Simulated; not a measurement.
# CH5ClIInSiTe: one molecule under many settings

How do the results and run time of CH5ClIInSiTe respond when the settings are drawn wide?

Method: the settings change from run to run; program: unnamed code, Gaussian basis.

### 1 The geometry

An earlier PBE0-D4 in a triple-zeta def2 set relaxation fixed the geometry. In, Te, I take a core potential in def2 sets; no spin-orbit term is included.

SMILES `[SiH3][CH](Cl)[In]([TeH])[I]`, 11 atoms, charge 0, spin multiplicity 1.

Atoms are counted from 1 here; the program's logs count them from 0.

Bond lengths: Si1–C2 1.877 Å, Si1–H7 1.485 Å, Si1–H8 1.487 Å, Si1–H9 1.486 Å, C2–Cl3 1.789 Å, C2–In4 2.174 Å, C2–H10 1.092 Å, In4–Te5 2.668 Å, In4–I6 2.667 Å, Te5–H11 1.660 Å. Angles: C2–Si1–H7 110.7°, C2–Si1–H8 108.0°, C2–Si1–H9 108.8°, H7–Si1–H8 110.3°, H7–Si1–H9 109.6°, H8–Si1–H9 109.4°, Si1–C2–Cl3 109.7°, Si1–C2–In4 112.8°, Si1–C2–H10 110.9°, Cl3–C2–In4 109.6°, Cl3–C2–H10 107.4°, In4–C2–H10 106.3°, C2–In4–Te5 124.1°, C2–In4–I6 117.2°, Te5–In4–I6 118.7°, In4–Te5–H11 88.5°.

### 2 PBE0-DH/def2-SVPD

Set apart from the defaults: atoms shaken by 0.03 Å.

Contents of in.yaml:

```yaml
crystal:
  periodic: [false, false, false]
  atoms:
    - {symbol: Si, position_ang: [0.763378, -0.680712, 1.582389]}
    - {symbol: C, position_ang: [0.278865, -0.732621, -0.323428]}
    - {symbol: Cl, position_ang: [1.625614, -0.512310, -1.351226]}
    - {symbol: In, position_ang: [-1.284043, 0.597266, -0.807981]}
    - {symbol: Te, position_ang: [-0.973370, 2.703715, -2.452538]}
    - {symbol: I, position_ang: [-3.700587, 0.298550, 0.379088]}
    - {symbol: H, position_ang: [1.877092, -1.691857, 1.807794]}
    - {symbol: H, position_ang: [-0.459323, -1.069013, 2.362051]}
    - {symbol: H, position_ang: [1.245029, 0.726742, 1.842550]}
    - {symbol: H, position_ang: [-0.119915, -1.817049, -0.515959]}
    - {symbol: H, position_ang: [0.598379, 2.191150, -2.682630]}
basis:
  gaussian: {orbitals: def2-SVPD}
hamiltonian: {xc: {name: PBE0-DH}}
```

Started as:

```console
dft run in.yaml --threads 2 --pin off --events-out ev --progress --plain --max-ram 22528MiB --backend cpu
```

What it wrote:

```text
Functional definition: PBE0-DH
  name "PBE0-DH"
  cite "Brémond & Adamo, J. Chem. Phys. 135, 024106 (2011) doi:10.1063/1.3604569"
  cite "Perdew, Burke & Ernzerhof, Phys. Rev. Lett. 77, 3865 (1996) doi:10.1103/PhysRevLett.77.3865"
  parameter a = 1/2
  parameter c = 1/8
  exchange = (1 - a)*pbe_x + a*exact_x
  correlation = (1 - c)*pbe_c + c*(mp2_os + mp2_ss)
2386 factors; integrals over basis functions are off by at most 9.8e-4 eV
mean field evaluation 1: about -42059.3545 eV, gradient 2.4e1 eV
mean field evaluation 2: about -42059.4511 eV, gradient 2.4e1 eV
mean field evaluation 4: about -42061.1253 eV, gradient 3.3e0 eV
mean field evaluation 8: about -42061.1582 eV, gradient 7.9e-2 eV
mean field evaluation 16: about -42061.1582 eV, gradient 7.9e-5 eV
mean field -42061.15821448 eV, -1545.7190543050 hartree, gradient 7.1e-6 eV, S^2 0.000000; 0 other end points of the search recorded, 0 dependent functions left out
23 core orbitals not correlated: weight in the atoms' cores, before any rotation towards them, 1.000 or more for the frozen orbitals, at most 0.000 for the correlated occupied ones
reference -42061.15825922 eV, -1545.7190559491 hartree; 33, 33 occupied and 157, 157 virtual orbitals, 2386 factors
second order -25.69484392 eV of doubles, -0.00000000 eV of singles
Total energy: -42064.37011471 eV, -1545.8370894613 hartree
```

Wall time 21 s (2 threads of AMD EPYC 7R13, shared host); peak memory 1 GiB.

### 3 SPW92/def2-TZVP

Set apart from the defaults: coordinates scaled by 1.05.

Contents of in.yaml:

```yaml
crystal:
  periodic: [false, false, false]
  atoms:
    - {symbol: Si, position_ang: [0.810560, -0.742322, 1.620458]}
    - {symbol: C, position_ang: [0.281485, -0.832850, -0.276326]}
    - {symbol: Cl, position_ang: [1.783498, -0.544854, -1.367648]}
    - {symbol: In, position_ang: [-1.351722, 0.670127, -0.811383]}
    - {symbol: Te, position_ang: [-0.990816, 2.826454, -2.563674]}
    - {symbol: I, position_ang: [-3.858315, 0.314816, 0.385258]}
    - {symbol: H, position_ang: [1.954016, -1.758508, 1.922680]}
    - {symbol: H, position_ang: [-0.445486, -1.067708, 2.488927]}
    - {symbol: H, position_ang: [1.300115, 0.704189, 1.938017]}
    - {symbol: H, position_ang: [-0.136457, -1.869208, -0.534767]}
    - {symbol: H, position_ang: [0.653133, 2.299866, -2.801542]}
basis:
  gaussian: {orbitals: def2-TZVP}
hamiltonian: {xc: {name: SPW92}}
output: {forces: true}
```

Started as:

```console
dft run in.yaml --threads 2 --pin off --events-out ev --progress --plain --max-ram 22528MiB --backend cuda --devices 0, --max-vram 18GiB
```

What it wrote:

```text
Functional definition: SPW92
  name "SPW92"
  cite "Dirac, Proc. Camb. Phil. Soc. 26, 376 (1930) doi:10.1017/S0305004100016108"
  cite "Slater, Phys. Rev. 81, 385 (1951) doi:10.1103/PhysRev.81.385"
  cite "Perdew & Wang, Phys. Rev. B 45, 13244 (1992) doi:10.1103/PhysRevB.45.13244"
  exchange = slater_x
  correlation = pw_c
2049 factors; their error is unknown
mean field evaluation 1: about -41967.4667 eV, gradient 6.3e1 eV
mean field evaluation 2: about -41909.3286 eV, gradient 1.3e2 eV
mean field evaluation 4: about -41975.8538 eV, gradient 2.1e1 eV
mean field evaluation 8: about -41977.1503 eV, gradient 3.5e-1 eV
mean field evaluation 16: about -41977.0097 eV, gradient 3.7e-3 eV
mean field -41977.00969458 eV, -1542.6266532369 hartree, gradient 4.3e-5 eV, S^2 0.000000; 0 other end points of the search recorded, 0 dependent functions left out
the calculation of the forces begins
reference -41977.00974627 eV, -1542.6266551361 hartree; 56, 56 occupied and 229, 229 virtual orbitals, 2049 factors
Total energy: -41977.00974627 eV, -1542.6266551361 hartree
Atom 0 at     0.810560    -0.742322     1.620458 Å, force    -0.112631     0.127730    -0.522216 eV/Å
Atom 1 at     0.281485    -0.832850    -0.276326 Å, force     0.439603    -0.219359     0.108854 eV/Å
Atom 2 at     1.783498    -0.544854    -1.367648 Å, force    -1.446245    -0.205930     1.023790 eV/Å
Atom 3 at    -1.351722     0.670127    -0.811383 Å, force     0.090617    -0.056718     0.039362 eV/Å
Atom 4 at    -0.990816     2.826454    -2.563674 Å, force     0.755750    -1.057242     0.501102 eV/Å
Atom 5 at    -3.858315     0.314816     0.385258 Å, force     0.964298     0.133286    -0.449046 eV/Å
Atom 6 at     1.954016    -1.758508     1.922680 Å, force    -0.714148     0.614839    -0.236841 eV/Å
Atom 7 at    -0.445486    -1.067708     2.488927 Å, force     0.745000     0.193704    -0.586594 eV/Å
Atom 8 at     1.300115     0.704189     1.938017 Å, force    -0.310193    -0.910706    -0.230486 eV/Å
Atom 9 at    -0.136457    -1.869208    -0.534767 Å, force     0.501399     1.149109     0.176753 eV/Å
Atom 10 at     0.653133     2.299866    -2.801542 Å, force    -0.913449     0.231287     0.175323 eV/Å
Dipole moment:     0.223637    -0.086068    -0.009643 e Å
```

It took 3.5 s on 1 × H100 (card shared with other runs) with 2 threads of AMD EPYC 7R13, shared host; peak host memory 0.89 GiB.

Largest force 1.784 eV/Å, dipole 1.15 D.

### 4 r2SCAN0/x2c-TZVPPall

Set apart from the defaults: charge +1, multiplicity 2, restricted open-shell orbitals, D3(BJ) with three-body dispersion, the search for lower states set to off.

Contents of in.yaml:

```yaml
crystal:
  periodic: [false, false, false]
  atoms:
    - {symbol: Si, position_ang: [0.771962, -0.706974, 1.543293]}
    - {symbol: C, position_ang: [0.268081, -0.793191, -0.263167]}
    - {symbol: Cl, position_ang: [1.698569, -0.518909, -1.302522]}
    - {symbol: In, position_ang: [-1.287354, 0.638216, -0.772746]}
    - {symbol: Te, position_ang: [-0.943635, 2.691861, -2.441594]}
    - {symbol: I, position_ang: [-3.674586, 0.299825, 0.366912]}
    - {symbol: H, position_ang: [1.860968, -1.674770, 1.831123]}
    - {symbol: H, position_ang: [-0.424272, -1.016865, 2.370407]}
    - {symbol: H, position_ang: [1.238205, 0.670656, 1.845730]}
    - {symbol: H, position_ang: [-0.129959, -1.780198, -0.509302]}
    - {symbol: H, position_ang: [0.622031, 2.190349, -2.668135]}
basis:
  gaussian: {orbitals: x2c-TZVPPall}
total_charge: 1
magnetization: {spin_polarized: false, initial_magnetization: 1}
hamiltonian: {xc: {name: r2SCAN0}, dispersion: d3bjatm}
scf: {lower_state_search: off}
output: {forces: true}
```

The command is unchanged.

What it wrote:

```text
Functional definition: r2SCAN0
  name "r2SCAN0"
  cite "Bursch, Neugebauer, Ehlert & Grimme, J. Chem. Phys. 156, 134105 (2022) doi:10.1063/5.0086040"
  cite "Furness, Kaplan, Ning, Perdew & Sun, J. Phys. Chem. Lett. 11, 8208 (2020) doi:10.1021/acs.jpclett.0c02405"
  cite "Furness, Kaplan, Ning, Perdew & Sun, J. Phys. Chem. Lett. 11, 9248 (2020) doi:10.1021/acs.jpclett.0c03077"
  parent r2scan
  parameter a = 0.25
  parameter k0 = 0.174
  parameter k1 = 0.065
  parameter a1 = 4.9479
  exchange = (1 - a)*r2scan_x(k0 = k0, k1 = k1, a1 = a1) + a*exact_x
  correlation = r2scan_c
these checks for a lower state are left out or cut short: stability, starts, cluster_reference, orbital_swaps, neighbouring_geometries, increment
2857 factors; integrals over basis functions are off by at most 9.5e-4 eV
mean field evaluation 1: about -560090.7045 eV, gradient 6.0e1 eV
mean field evaluation 2: about -560090.7871 eV, gradient 6.0e1 eV
mean field evaluation 4: about -560098.7322 eV, gradient 2.2e1 eV
mean field evaluation 8: about -560099.1890 eV, gradient 1.2e1 eV
mean field evaluation 16: about -560099.9268 eV, gradient 4.9e0 eV
mean field evaluation 32: about -560100.1324 eV, gradient 7.4e-5 eV
mean field -560100.13241257 eV, -20583.3002166567 hartree, gradient 2.2e-6 eV, S^2 0.750000; 0 other end points of the search recorded, 0 dependent functions left out
the calculation of the forces begins
reference -560100.13242594 eV, -20583.3002171477 hartree; 98, 97 occupied and 267, 268 virtual orbitals, 2857 factors
Total energy: -560100.30177247 eV, -20583.3064405180 hartree
Relativity: scalar
Atom 0 at     0.771962    -0.706974     1.543293 Å, force     0.186500    -0.010687     0.705502 eV/Å
Atom 1 at     0.268081    -0.793191    -0.263167 Å, force     0.125576     0.073573    -0.366624 eV/Å
Atom 2 at     1.698569    -0.518909    -1.302522 Å, force    -0.150181     0.047330    -0.006862 eV/Å
Atom 3 at    -1.287354     0.638216    -0.772746 Å, force    -0.454145    -1.531922     1.273710 eV/Å
Atom 4 at    -0.943635     2.691861    -2.441594 Å, force     0.161517     0.927891    -0.727727 eV/Å
Atom 5 at    -3.674586     0.299825     0.366912 Å, force     0.329348     0.228339    -0.300002 eV/Å
Atom 6 at     1.860968    -1.674770     1.831123 Å, force    -0.179972     0.122731    -0.187961 eV/Å
Atom 7 at    -0.424272    -1.016865     2.370407 Å, force     0.081626     0.061908    -0.192097 eV/Å
Atom 8 at     1.238205     0.670656     1.845730 Å, force    -0.097504    -0.107391    -0.137492 eV/Å
Atom 9 at    -0.129959    -1.780198    -0.509302 Å, force    -0.038651     0.192834    -0.036960 eV/Å
Atom 10 at     0.622031     2.190349    -2.668135 Å, force     0.035886    -0.004605    -0.023487 eV/Å
Dipole moment:     0.367647     0.586856    -0.665921 e Å
Checks for a lower state left out: stability, starts, cluster_reference, orbital_swaps, neighbouring_geometries, increment
```

Run time: 11 s. Hardware: 1 × H100 (card shared with other runs) with 2 threads of AMD EPYC 7R13, shared host; peak host memory 1.5 GiB.

Largest force 2.043 eV/Å.

### 5 PBE0-DH/def2-TZVPP

This run has atoms shaken by 0.08 Å, a point charge of 1.00 e beside it.

Contents of in.yaml:

```yaml
crystal:
  periodic: [false, false, false]
  atoms:
    - {symbol: Si, position_ang: [0.759291, -0.559995, 1.591067]}
    - {symbol: C, position_ang: [0.116315, -0.825935, -0.312208]}
    - {symbol: Cl, position_ang: [1.743057, -0.538079, -1.357281]}
    - {symbol: In, position_ang: [-1.389524, 0.642026, -0.663963]}
    - {symbol: Te, position_ang: [-0.921869, 2.658582, -2.434227]}
    - {symbol: I, position_ang: [-3.658226, 0.311992, 0.356189]}
    - {symbol: H, position_ang: [1.963092, -1.680967, 1.981594]}
    - {symbol: H, position_ang: [-0.490335, -0.976900, 2.382856]}
    - {symbol: H, position_ang: [1.230735, 0.662130, 1.849989]}
    - {symbol: H, position_ang: [-0.122034, -1.799142, -0.597169]}
    - {symbol: H, position_ang: [0.643403, 2.232283, -2.688275]}
basis:
  gaussian: {orbitals: def2-TZVPP, point_charges: [{charge: 1.00, position_ang: [4.571, -0.437, -0.452]}]}
hamiltonian: {xc: {name: PBE0-DH}}
output: {forces: true}
```

Same command.

What it wrote:

```text
Functional definition: PBE0-DH
  name "PBE0-DH"
  cite "Brémond & Adamo, J. Chem. Phys. 135, 024106 (2011) doi:10.1063/1.3604569"
  cite "Perdew, Burke & Ernzerhof, Phys. Rev. Lett. 77, 3865 (1996) doi:10.1103/PhysRevLett.77.3865"
  parameter a = 1/2
  parameter c = 1/8
  exchange = (1 - a)*pbe_x + a*exact_x
  correlation = (1 - c)*pbe_c + c*(mp2_os + mp2_ss)
2504 factors; integrals over basis functions are off by at most 9.9e-4 eV
mean field evaluation 1: about -42066.9652 eV, gradient 3.0e1 eV
mean field evaluation 2: about -42067.0850 eV, gradient 3.0e1 eV
mean field evaluation 4: about -42069.3671 eV, gradient 5.6e0 eV
mean field evaluation 8: about -42069.4386 eV, gradient 7.5e-1 eV
mean field evaluation 16: about -42069.4397 eV, gradient 3.9e-4 eV
mean field -42069.43971803 eV, -1546.0233939473 hartree, gradient 2.0e-6 eV, S^2 0.000000; 0 other end points of the search recorded, 0 dependent functions left out
23 core orbitals not correlated: weight in the atoms' cores, before any rotation towards them, 1.000 or more for the frozen orbitals, at most 0.000 for the correlated occupied ones
reference -42069.43974486 eV, -1546.0233949333 hartree; 33, 33 occupied and 279, 279 virtual orbitals, 2504 factors
second order -56.46878024 eV of doubles, -0.00000000 eV of singles
the calculation of the forces begins
Total energy: -42076.49834239 eV, -1546.2827936080 hartree
Atom 0 at     0.759291    -0.559995     1.591067 Å, force    -1.267868    -6.437524    -1.215730 eV/Å
Atom 1 at     0.116315    -0.825935    -0.312208 Å, force     3.166976     2.179902     1.870297 eV/Å
Atom 2 at     1.743057    -0.538079    -1.357281 Å, force    -0.783468    -0.017635     0.745866 eV/Å
Atom 3 at    -1.389524     0.642026    -0.663963 Å, force     0.967931     0.962184    -1.681311 eV/Å
Atom 4 at    -0.921869     2.658582    -2.434227 Å, force    -0.273197    -0.226039     0.423558 eV/Å
Atom 5 at    -3.658226     0.311992     0.356189 Å, force    -1.230389    -0.195099     0.657666 eV/Å
Atom 6 at     1.963092    -1.680967     1.981594 Å, force    -1.596061     1.677325    -0.694777 eV/Å
Atom 7 at    -0.490335    -0.976900     2.382856 Å, force     0.873822     0.519456    -0.297133 eV/Å
Atom 8 at     1.230735     0.662130     1.849989 Å, force     1.109302     3.381260     0.430419 eV/Å
Atom 9 at    -0.122034    -1.799142    -0.597169 Å, force    -0.447394    -1.623289    -0.151649 eV/Å
Atom 10 at     0.643403     2.232283    -2.688275 Å, force     0.101626    -0.148875     0.045297 eV/Å
Dipole moment:    -1.026571     0.140164     0.287438 e Å
```

It took 6 s on 1 × H100 (card shared with other runs) with 2 threads of AMD EPYC 7R13, shared host; peak host memory 2.2 GiB.

Largest force 6.673 eV/Å, dipole 5.16 D.

### 6 wB97M-V/def2-SVP

This run has a grid of angular degree 11, a point charge of -1.00 e beside it, high accuracy.

Contents of in.yaml:

```yaml
crystal:
  periodic: [false, false, false]
  atoms:
    - {symbol: Si, position_ang: [0.771962, -0.706974, 1.543293]}
    - {symbol: C, position_ang: [0.268081, -0.793191, -0.263167]}
    - {symbol: Cl, position_ang: [1.698569, -0.518909, -1.302522]}
    - {symbol: In, position_ang: [-1.287354, 0.638216, -0.772746]}
    - {symbol: Te, position_ang: [-0.943635, 2.691861, -2.441594]}
    - {symbol: I, position_ang: [-3.674586, 0.299825, 0.366912]}
    - {symbol: H, position_ang: [1.860968, -1.674770, 1.831123]}
    - {symbol: H, position_ang: [-0.424272, -1.016865, 2.370407]}
    - {symbol: H, position_ang: [1.238205, 0.670656, 1.845730]}
    - {symbol: H, position_ang: [-0.129959, -1.780198, -0.509302]}
    - {symbol: H, position_ang: [0.622031, 2.190349, -2.668135]}
basis:
  gaussian: {orbitals: def2-SVP, final_grid: {core_spheres: 5, valence_spheres: 4, degree: 11}, point_charges: [{charge: -1.00, position_ang: [4.737, 0.366, -0.061]}]}
hamiltonian: {xc: {name: wB97M-V}}
accuracy: high
```

Started as:

```console
dft run in.yaml --threads 2 --pin off --events-out ev --progress --plain --max-ram 22528MiB --backend cpu
```

What it wrote:

```text
Functional definition: wB97M-V
  name "wB97M-V"
  cite "Mardirossian & Head-Gordon, J. Chem. Phys. 144, 214110 (2016) doi:10.1063/1.4952647"
  cite "Becke, J. Chem. Phys. 107, 8554 (1997) doi:10.1063/1.475007"
  cite "Vydrov & Van Voorhis, J. Chem. Phys. 133, 244103 (2010) doi:10.1063/1.3521275"
  # Of w^i u^j: cxij and so on, Table III.
  parameter omega = 0.3/bohr
  parameter cx = 0.15
  parameter cx01 = 1.007
  parameter cx10 = 0.259
  parameter css00 = 0.443
  parameter css04 = -1.437
  parameter css10 = -4.535
  parameter css20 = -3.390
  parameter css43 = 4.278
  parameter cos00 = 1.000
  parameter cos10 = 1.358
  parameter cos20 = 2.924
  parameter cos21 = -8.812
  parameter cos60 = -1.390
  parameter cos61 = 9.142
  parameter b = 6.0
  parameter c = 0.01
  gx(w, u) = 1 - cx + cx01*u + cx10*w
  gss(w, u) = css00 + css04*u^4 + css10*w + css20*w^2 + css43*w^4*u^3
  gos(w, u) = cos00 + cos10*w + (cos20 + cos21*u)*w^2 + (cos60 + cos61*u)*w^6
  exchange = spin_sum(e_x_unif_sr(omega)*gx(b97_w, b97_u_x)) + cx*exact_x_sr(omega) + exact_x_lr(omega)
  correlation = spin_sum(e_c_pw_mod_same_spin*gss(b97_w, b97_u_same))
      + integral(e_c_pw_mod_opposite_spin*gos(b97_w_opposite, b97_u_opposite)) + vv10(b, c)
3696 factors; integrals over basis functions are off by at most 4.8e-8 eV
662 factors; integrals over basis functions are off by at most 2.4e-9 eV
mean field evaluation 1: about -42075.1913 eV, gradient 2.4e1 eV
mean field evaluation 2: about -42076.1220 eV, gradient 1.8e1 eV
mean field evaluation 4: about -42076.9994 eV, gradient 1.4e0 eV
mean field evaluation 8: about -42077.1372 eV, gradient 3.6e-2 eV
mean field evaluation 16: about -42077.1373 eV, gradient 1.1e-4 eV
mean field -42077.13725104 eV, -1546.3062730678 hartree, gradient 1.7e-8 eV, S^2 0.000000; 0 other end points of the search recorded, 0 dependent functions left out
reference -42077.13725844 eV, -1546.3062733396 hartree; 56, 56 occupied and 97, 97 virtual orbitals, 3696 factors
Total energy: -42077.13725844 eV, -1546.3062733396 hartree
```

Wall time 53 s (2 threads of AMD EPYC 7R13, shared host); peak memory 1.3 GiB.

### 7 RPBE/def2-TZVPD

Options: D3(BJ) dispersion, high accuracy.

Changes to in.yaml since step 6:

```diff
@@ -15,4 +15,5 @@
 basis:
-  gaussian: {orbitals: def2-SVP, final_grid: {core_spheres: 5, valence_spheres: 4, degree: 11}, point_charges: [{charge: -1.00, position_ang: [4.737, 0.366, -0.061]}]}
-hamiltonian: {xc: {name: wB97M-V}}
+  gaussian: {orbitals: def2-TZVPD}
+hamiltonian: {xc: {name: RPBE}, dispersion: d3bj}
 accuracy: high
+output: {forces: true}
```

Started as:

```console
dft run in.yaml --threads 2 --pin off --events-out ev --progress --plain --max-ram 22528MiB --backend cuda --devices 0, --max-vram 18GiB
```

What it wrote:

```text
Functional definition: RPBE
  name "RPBE"
  cite "Hammer, Hansen & Nørskov, Phys. Rev. B 59, 7413 (1999) doi:10.1103/PhysRevB.59.7413"
  cite "Perdew, Burke & Ernzerhof, Phys. Rev. Lett. 77, 3865 (1996) doi:10.1103/PhysRevLett.77.3865"
  parameter kappa = 0.804
  parameter beta = 0.06672455060314922
  exchange = rpbe_x(kappa = kappa, mu = beta*pi^2/3)
  correlation = pbe_c(beta = beta)
6098 factors; integrals over basis functions are off by at most 1.9e-8 eV
mean field evaluation 1: about -42083.9598 eV, gradient 6.3e1 eV
mean field evaluation 2: about -42036.8228 eV, gradient 1.3e2 eV
mean field evaluation 4: about -42092.8230 eV, gradient 1.7e1 eV
mean field evaluation 8: about -42093.5715 eV, gradient 6.0e-1 eV
mean field evaluation 16: about -42093.5698 eV, gradient 6.9e-4 eV
mean field -42093.56984596 eV, -1546.9101597926 hartree, gradient 3.8e-8 eV, S^2 0.000000; 0 other end points of the search recorded, 0 dependent functions left out
the calculation of the forces begins
reference -42093.56985264 eV, -1546.9101600383 hartree; 56, 56 occupied and 289, 289 virtual orbitals, 6098 factors
Total energy: -42096.48664314 eV, -1547.0173501118 hartree
Atom 0 at     0.771962    -0.706974     1.543293 Å, force    -0.100949     0.102806    -0.208059 eV/Å
Atom 1 at     0.268081    -0.793191    -0.263167 Å, force    -0.034361    -0.074679     0.120351 eV/Å
Atom 2 at     1.698569    -0.518909    -1.302522 Å, force     0.126048     0.106578    -0.085511 eV/Å
Atom 3 at    -1.287354     0.638216    -0.772746 Å, force     0.127541     0.012512     0.049972 eV/Å
Atom 4 at    -0.943635     2.691861    -2.441594 Å, force    -0.262575     0.093081     0.033455 eV/Å
Atom 5 at    -3.674586     0.299825     0.366912 Å, force    -0.026343     0.007952     0.006588 eV/Å
Atom 6 at     1.860968    -1.674770     1.831123 Å, force     0.129236    -0.114172     0.029204 eV/Å
Atom 7 at    -0.424272    -1.016865     2.370407 Å, force    -0.136304    -0.033975     0.085716 eV/Å
Atom 8 at     1.238205     0.670656     1.845730 Å, force     0.047605     0.151947     0.023958 eV/Å
Atom 9 at    -0.129959    -1.780198    -0.509302 Å, force    -0.103503    -0.145497    -0.044515 eV/Å
Atom 10 at     0.622031     2.190349    -2.668135 Å, force     0.233606    -0.106552    -0.011158 eV/Å
Dipole moment:     0.140358    -0.073654    -0.042419 e Å
```

Run time: 12 s. Hardware: 1 × H100 (card shared with other runs) with 2 threads of AMD EPYC 7R13, shared host; peak host memory 1.6 GiB.

Largest force 0.281 eV/Å, dipole 0.79 D.

(Continued in part 2 of 2.)
